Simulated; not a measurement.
**Ta3Au: which structure is lowest**

Which of 2 starting structures gives the lowest energy for Ta3Au? Each is relaxed alike.

Method: DFT PBE, scalar-relativistic, plane waves, PAW.

**1. The system as given**

Symmetry: Pm-3n, No. 223, cubic system. The conventional cell has a = 5.220 Å, b = 5.220 Å, c = 5.220 Å, α = 90.00°, β = 90.00°, γ = 90.00°. Around Ta (site symmetry -4m2) lie 2 Ta at 2.61 Å and 4 Au at 2.92 Å. Around Au (site symmetry m-3) lie 12 Ta at 2.92 Å.

As a file:

```cif
data_structure
_symmetry_space_group_name_H-M 'Pm-3n'
_symmetry_Int_Tables_number 223
_cell_length_a 5.2200
_cell_length_b 5.2200
_cell_length_c 5.2200
_cell_angle_alpha 90.000
_cell_angle_beta 90.000
_cell_angle_gamma 90.000
_cell_volume 142.24
loop_
_atom_site_label
_atom_site_type_symbol
_atom_site_symmetry_multiplicity
_atom_site_Wyckoff_symbol
_atom_site_fract_x
_atom_site_fract_y
_atom_site_fract_z
_atom_site_occupancy
Ta1 Ta 6 c 0.25000 0.00000 0.50000 1
Au1 Au 2 a 0.00000 0.00000 0.00000 1
```

This is candidate A: structure reported for this formula (Pm-3n, No. 223).

**2. A first look at the start (candidate A)**

Contents of input.yaml:

```yaml
crystal:
  lattice:
    - [5.22, 0.0, 0.0]
    - [0.0, 5.22, 0.0]
    - [0.0, 0.0, 5.22]
  atoms:
    - { symbol: Ta, position: [0.25, 0.0, 0.5] }
    - { symbol: Ta, position: [0.5, 0.75, 0.0] }
    - { symbol: Ta, position: [0.75, 0.0, 0.5] }
    - { symbol: Ta, position: [0.5, 0.25, 0.0] }
    - { symbol: Ta, position: [0.0, 0.5, 0.75] }
    - { symbol: Ta, position: [0.0, 0.5, 0.25] }
    - { symbol: Au, position: [0.0, 0.0, 0.0] }
    - { symbol: Au, position: [0.5, 0.5, 0.5] }
basis:
  ecutwfc: 420
kpoints:
  mp_grid: { grid: [4, 4, 4] }
hamiltonian:
  xc: pbe
scf:
  occupations: { method: gaussian, width: 0.1 }
  lower_state_search: "off"
output:
  forces: true
  stress: true
  eigenvalues: true
```

The run is started by

```sh
$ dft run input.yaml --threads 1 --pin off --max-ram 2560MiB --backend cpu --events-out ev --progress --plain --runs-dir out
```

Standard output (excerpt; [...] marks lines left out):

```text
Warning: RAYON_NUM_THREADS=1 ignored (pool sized by the plan → 1); use --threads N
[...]
Pseudopotentials: kind: paw
Pseudopotential: Ta, paw, valence charge 13, recommended cutoff 420 eV (normal), Ta.paw
Pseudopotential: Au, paw, valence charge 19, recommended cutoff 420 eV (normal), Au.paw
Functional definition: PBE
[...]
Crystal: 8 atoms, lattice volume = 142.237 Å³
Basis set: ecut = 420 eV, 2801 PW (Γ), exchange–correlation on 72×72×72 points (8 copies of the dense FFT grid, shifted against one another)
Bands: 70, of which v1, the nominal top of the filled ones, is band 58 counted from 1 (57 counted from 0)
Symmetry: 48 space group operations
Space group: Pm-3n (ITA 223), of the structure as read, at distance tolerance 5.2e-5 Å
[...]
Entropy (-TS):   -0.068126 eV (-8.516 meV/atom)
Fermi energy:    19.748845 eV
[...]
--- Forces (eV/Å), atoms counted from 1 ---
  atom   1  Ta    -0.00000000     0.00000000     0.00000000
  atom   2  Ta    -0.00000000     0.00000000     0.00000000
  atom   3  Ta    -0.00000000    -0.00000000     0.00000000
  atom   4  Ta     0.00000000    -0.00000000     0.00000000
  atom   5  Ta     0.00000000     0.00000000    -0.00000000
  atom   6  Ta     0.00000000     0.00000000     0.00000000
  atom   7  Au    -0.00000000    -0.00000000     0.00000000
  atom   8  Au     0.00000000    -0.00000000     0.00000000
[...]
--- Stress (GPa, compression-positive) ---
        1.804614       0.000000       0.000000
        0.000000       1.804614       0.000000
        0.000000       0.000000       1.804614
  P = ⅓ Tr σ = 1.8046 GPa (18.046 kbar)
--- Band table (eV; the first three rows and the last of 10) ---
[...]
```

Wall time 5.7 s (1 thread of Arm Neoverse V1, shared host); peak memory 0.41 GiB.

The probe gives pressure 1.8 GPa, largest force 0.00 eV/Å, gap on this mesh none (metal). By this gap the next run takes a mesh of 8×8×8.

[end of part 1 of 3]
